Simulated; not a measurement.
# C4H11AlO: a spread of methods and bases

How do the results and run time of C4H11AlO respond when the settings are drawn wide?

Method: the settings change from run to run; program: unnamed code, Gaussian basis.

## (1) The relaxed structure

The structure was relaxed beforehand with PBE0-D4 in a triple-zeta def2 set.

17 atoms, charge 0, spin multiplicity 1.

Atoms are counted from 1 here; the program's logs count them from 0.

Bond lengths: C1–C2 1.521 Å, C1–H7 1.093 Å, C1–H8 1.092 Å, C1–H9 1.092 Å, C2–C3 1.524 Å, C2–C4 1.524 Å, C2–O5 1.414 Å, C3–H10 1.094 Å, C3–H11 1.093 Å, C3–H12 1.093 Å, C4–H13 1.094 Å, C4–H14 1.093 Å, C4–H15 1.093 Å, O5–Al6 1.685 Å, Al6–H16 1.578 Å, Al6–H17 1.586 Å. Angles: C2–C1–H7 111.1°, C2–C1–H8 110.1°, C2–C1–H9 110.1°, H7–C1–H8 108.6°, H7–C1–H9 108.6°, H8–C1–H9 108.2°, C1–C2–C3 110.4°, C1–C2–C4 110.4°, C1–C2–O5 107.1°, C3–C2–C4 110.3°, C3–C2–O5 109.3°, C4–C2–O5 109.3°, C2–C3–H10 110.5°, C2–C3–H11 111.2°, C2–C3–H12 110.1°, H10–C3–H11 108.0°, H10–C3–H12 108.6°, H11–C3–H12 108.3° and more.

## (2) PBEsol/def2-mTZVPP

Set apart from the defaults: charge -1, multiplicity 2, restricted open-shell orbitals, a grid of angular degree 11.

Contents of in.yaml:

```yaml
crystal:
  periodic: [false, false, false]
  atoms:
    - {symbol: C, position_ang: [-0.385502, -1.755752, -0.316279]}
    - {symbol: C, position_ang: [-0.003098, -0.293435, -0.142967]}
    - {symbol: C, position_ang: [1.505877, -0.155246, 0.016601]}
    - {symbol: C, position_ang: [-0.486117, 0.525796, -1.333447]}
    - {symbol: O, position_ang: [-0.641274, 0.168006, 1.031299]}
    - {symbol: Al, position_ang: [-0.751051, 1.597886, 1.915501]}
    - {symbol: H, position_ang: [0.075830, -2.179914, -1.211226]}
    - {symbol: H, position_ang: [-1.469553, -1.852516, -0.403817]}
    - {symbol: H, position_ang: [-0.060431, -2.334228, 0.550857]}
    - {symbol: H, position_ang: [1.783113, 0.894710, 0.146156]}
    - {symbol: H, position_ang: [2.032151, -0.538115, -0.860954]}
    - {symbol: H, position_ang: [1.844246, -0.715971, 0.891096]}
    - {symbol: H, position_ang: [-0.216858, 1.578432, -1.208778]}
    - {symbol: H, position_ang: [-0.038831, 0.170373, -2.264718]}
    - {symbol: H, position_ang: [-1.572325, 0.451916, -1.424554]}
    - {symbol: H, position_ang: [-1.650034, 1.532695, 3.210751]}
    - {symbol: H, position_ang: [0.014760, 2.904965, 1.444577]}
basis:
  gaussian: {orbitals: def2-mTZVPP, final_grid: {core_spheres: 5, valence_spheres: 4, degree: 11}}
total_charge: -1
magnetization: {spin_polarized: false, initial_magnetization: 1}
hamiltonian: {xc: {name: PBEsol}}
output: {forces: true}
```

Started as:

```console
$ dft run in.yaml --threads 2 --pin off --events-out ev --progress --plain --max-ram 32768MiB --backend cpu
```

The program printed (excerpt; [...] marks lines left out):

```text
Functional definition: PBEsol
  name "PBEsol"
  cite "Perdew et al., Phys. Rev. Lett. 100, 136406 (2008) doi:10.1103/PhysRevLett.100.136406"
  cite "Perdew, Burke & Ernzerhof, Phys. Rev. Lett. 77, 3865 (1996) doi:10.1103/PhysRevLett.77.3865"
  parent pbesol
[...]
1756 factors; their error is unknown
[...]
mean field -12922.61333937 eV, -474.8972809598 hartree, gradient 5.6e-5 eV, S^2 0.750000; 1 other end points of the search recorded, 0 dependent functions left out
[...]
reference -12922.61337688 eV, -474.8972823384 hartree; 29, 28 occupied and 148, 149 virtual orbitals, 1756 factors
Total energy: -12922.61337688 eV, -474.8972823384 hartree
Atom 0 at    -0.385502    -1.755752    -0.316279 Å, force     0.027270    -0.172249    -0.126127 eV/Å
Atom 1 at    -0.003098    -0.293435    -0.142967 Å, force    -0.545506     0.424930     1.017670 eV/Å
Atom 2 at     1.505877    -0.155246     0.016601 Å, force    -0.091194    -0.134199    -0.254387 eV/Å
Atom 3 at    -0.486117     0.525796    -1.333447 Å, force     0.185997    -0.228080    -0.064101 eV/Å
Atom 4 at    -0.641274     0.168006     1.031299 Å, force     0.269423    -1.946617    -1.381238 eV/Å
Atom 5 at    -0.751051     1.597886     1.915501 Å, force    -0.087809     1.471028     0.872468 eV/Å
Atom 6 at     0.075830    -2.179914    -1.211226 Å, force     0.199454    -0.108189    -0.349468 eV/Å
Atom 7 at    -1.469553    -1.852516    -0.403817 Å, force    -0.320546     0.111723    -0.004193 eV/Å
Atom 8 at    -0.060431    -2.334228     0.550857 Å, force     0.139942    -0.042278     0.306094 eV/Å
Atom 9 at     1.783113     0.894710     0.146156 Å, force     0.036171     0.372082     0.113837 eV/Å
Atom 10 at     2.032151    -0.538115    -0.860954 Å, force     0.284520    -0.174733    -0.382132 eV/Å
Atom 11 at     1.844246    -0.715971     0.891096 Å, force     0.106801    -0.136621     0.376952 eV/Å
Atom 12 at    -0.216858     1.578432    -1.208778 Å, force     0.053827     0.364702     0.126712 eV/Å
Atom 13 at    -0.038831     0.170373    -2.264718 Å, force     0.176482    -0.136618    -0.455790 eV/Å
Atom 14 at    -1.572325     0.451916    -1.424554 Å, force    -0.413069     0.041078     0.022525 eV/Å
Atom 15 at    -1.650034     1.532695     3.210751 Å, force    -0.272182    -0.079881     0.362109 eV/Å
Atom 16 at     0.014760     2.904965     1.444577 Å, force     0.250421     0.373922    -0.180931 eV/Å
Dipole moment:     0.580278    -1.207744    -1.465700 e Å
```

Run time: 7 s. Hardware: 2 threads, shared host.

Largest force 2.402 eV/Å.

## (3) wB97X/x2c-TZVPPall

Options: charge -1, multiplicity 2, density fitting with cc-pVTZ-jkfit, a point charge of 0.50 e beside it.

Changes to in.yaml since step 2:

```diff
@@ -21,6 +21,5 @@
 basis:
-  gaussian: {orbitals: def2-mTZVPP, final_grid: {core_spheres: 5, valence_spheres: 4, degree: 11}}
+  gaussian: {orbitals: x2c-TZVPPall, fitting: {mean_field: cc-pVTZ-jkfit}, point_charges: [{charge: 0.50, position_ang: [6.295, 0.738, -0.338]}]}
 total_charge: -1
-magnetization: {spin_polarized: false, initial_magnetization: 1}
-hamiltonian: {xc: {name: PBEsol}}
-output: {forces: true}
+magnetization: {spin_polarized: true, initial_magnetization: 1}
+hamiltonian: {xc: {name: wB97X}}
```

Started as:

```console
$ dft run in.yaml --threads 2 --pin off --events-out ev --progress --plain --max-ram 32768MiB --backend cuda --devices 0, --max-vram 18GiB
```

The program printed (excerpt; [...] marks lines left out):

```text
Functional definition: wB97X
  name "wB97X"
  cite "Chai & Head-Gordon, J. Chem. Phys. 128, 084106 (2008) doi:10.1063/1.2834918"
  cite "Becke, J. Chem. Phys. 107, 8554 (1997) doi:10.1063/1.475007"
[...]
  # The coefficients of nought are those of the uniform gas.
[...]
      + exact_x_lr(omega)
[...]
      + integral(e_c_pw_opposite_spin*poly(b97_u_opposite, 1, cos1, cos2, cos3, cos4))
846 factors; integrals over basis functions are off by at most 8.1e-1 eV
846 factors; integrals over basis functions are off by at most 1.3e-6 eV
[...]
mean field -12989.10328053 eV, -477.3407412291 hartree, gradient 4.6e-5 eV, S^2 0.754072; 2 other end points of the search recorded, 0 dependent functions left out
reference -12989.10324742 eV, -477.3407400121 hartree; 29, 28 occupied and 322, 323 virtual orbitals, 846 factors
Total energy: -12989.10324742 eV, -477.3407400121 hartree
Relativity: scalar
```

It took 18 s on 1 × H100 (card shared with other runs) with 2 threads, shared host; peak host memory 1 GiB.

⟨S²⟩ 0.754.

## (4) PBE0-DH/cc-pVTZ-DK

Set apart from the defaults: unrestricted orbitals, a grid of angular degree 47.

Changes to in.yaml since step 3:

```diff
@@ -21,5 +21,5 @@
 basis:
-  gaussian: {orbitals: x2c-TZVPPall, fitting: {mean_field: cc-pVTZ-jkfit}, point_charges: [{charge: 0.50, position_ang: [6.295, 0.738, -0.338]}]}
-total_charge: -1
-magnetization: {spin_polarized: true, initial_magnetization: 1}
-hamiltonian: {xc: {name: wB97X}}
+  gaussian: {orbitals: cc-pVTZ-DK, final_grid: {core_spheres: 20, valence_spheres: 16, degree: 47}}
+magnetization: {spin_polarized: true, initial_magnetization: 0}
+hamiltonian: {xc: {name: PBE0-DH}}
+output: {forces: true}
```

Launched as before.

The program printed (excerpt; [...] marks lines left out):

```text
Functional definition: PBE0-DH
  name "PBE0-DH"
  cite "Brémond & Adamo, J. Chem. Phys. 135, 024106 (2011) doi:10.1063/1.3604569"
  cite "Perdew, Burke & Ernzerhof, Phys. Rev. Lett. 77, 3865 (1996) doi:10.1103/PhysRevLett.77.3865"
[...]
1927 factors; integrals over basis functions are off by at most 1.0e-3 eV
[...]
mean field -12974.88507250 eV, -476.8182317215 hartree, gradient 4.6e-6 eV, S^2 0.000000; 0 other end points of the search recorded, 0 dependent functions left out
10 core orbitals not correlated: weight in the atoms' cores, before any rotation towards them, 1.000 or more for the frozen orbitals, at most 0.000 for the correlated occupied ones
reference -12974.88509989 eV, -476.8182327281 hartree; 18, 18 occupied and 310, 310 virtual orbitals, 1927 factors
second order -34.17190362 eV of doubles, -0.00000000 eV of singles
[...]
Atom 7 at    -1.469553    -1.852516    -0.403817 Å, force     0.142522     0.019981     0.012843 eV/Å
Atom 8 at    -0.060431    -2.334228     0.550857 Å, force    -0.040891     0.083134    -0.111625 eV/Å
Atom 9 at     1.783113     0.894710     0.146156 Å, force    -0.044304    -0.133330    -0.015877 eV/Å
Atom 10 at     2.032151    -0.538115    -0.860954 Å, force    -0.073635     0.047315     0.107855 eV/Å
Atom 11 at     1.844246    -0.715971     0.891096 Å, force    -0.051846     0.071780    -0.113332 eV/Å
Atom 12 at    -0.216858     1.578432    -1.208778 Å, force    -0.032404    -0.137856    -0.008201 eV/Å
Atom 13 at    -0.038831     0.170373    -2.264718 Å, force    -0.052494     0.039646     0.122490 eV/Å
Atom 14 at    -1.572325     0.451916    -1.424554 Å, force     0.142028     0.005256     0.018130 eV/Å
Atom 15 at    -1.650034     1.532695     3.210751 Å, force     0.029940     0.008480    -0.040497 eV/Å
Atom 16 at     0.014760     2.904965     1.444577 Å, force    -0.026281    -0.038408     0.019158 eV/Å
Dipole moment:     0.128240    -0.010984    -0.194856 e Å
```

Run time: 33 s. Hardware: 1 × H100 (card shared with other runs) with 2 threads, shared host; peak host memory 2.1 GiB.

Largest force 0.281 eV/Å, dipole 1.12 D, ⟨S²⟩ 0.000.

## (5) wPBEh/6-31G

Changes to in.yaml since step 4:

```diff
@@ -21,5 +21,3 @@
 basis:
-  gaussian: {orbitals: cc-pVTZ-DK, final_grid: {core_spheres: 20, valence_spheres: 16, degree: 47}}
-magnetization: {spin_polarized: true, initial_magnetization: 0}
-hamiltonian: {xc: {name: PBE0-DH}}
-output: {forces: true}
+  gaussian: {orbitals: 6-31G}
+hamiltonian: {xc: {name: wPBEh}}
```

Started as:

```console
$ dft run in.yaml --threads 2 --pin off --events-out ev --progress --plain --max-ram 32768MiB --backend cpu
```

The program printed (excerpt; [...] marks lines left out):

```text
Functional definition: wPBEh
  name "wPBEh"
  cite "Heyd, Scuseria & Ernzerhof, J. Chem. Phys. 118, 8207 (2003) doi:10.1063/1.1564060"
  cite "Krukau, Vydrov, Izmaylov & Scuseria, J. Chem. Phys. 125, 224106 (2006) doi:10.1063/1.2404663"
  cite "Heyd & Scuseria, J. Chem. Phys. 120, 7274 (2004) doi:10.1063/1.1668634"
  cite "Ernzerhof & Perdew, J. Chem. Phys. 109, 3313 (1998) doi:10.1063/1.476928"
  cite "Perdew, Burke & Ernzerhof, Phys. Rev. Lett. 77, 3865 (1996) doi:10.1103/PhysRevLett.77.3865"
  parent pbe
[...]
1074 factors; integrals over basis functions are off by at most 1.6e-4 eV
155 factors; integrals over basis functions are off by at most 3.1e-7 eV
[...]
mean field -12960.15531534 eV, -476.2769231299 hartree, gradient 4.4e-5 eV, S^2 0.000000; 0 other end points of the search recorded, 0 dependent functions left out
reference -12960.15535896 eV, -476.2769247331 hartree; 28, 28 occupied and 52, 52 virtual orbitals, 1074 factors
Total energy: -12960.15535896 eV, -476.2769247331 hartree
```

Wall time 4.1 s (2 threads, shared host).

(Part 1 of 2 ends here.)

Hardware for the timed runs behind this: 2 threads (processor not recorded), plus one NVIDIA H100 GPU for 2 of the runs. Some GPUs were shared, and the program was a development build.
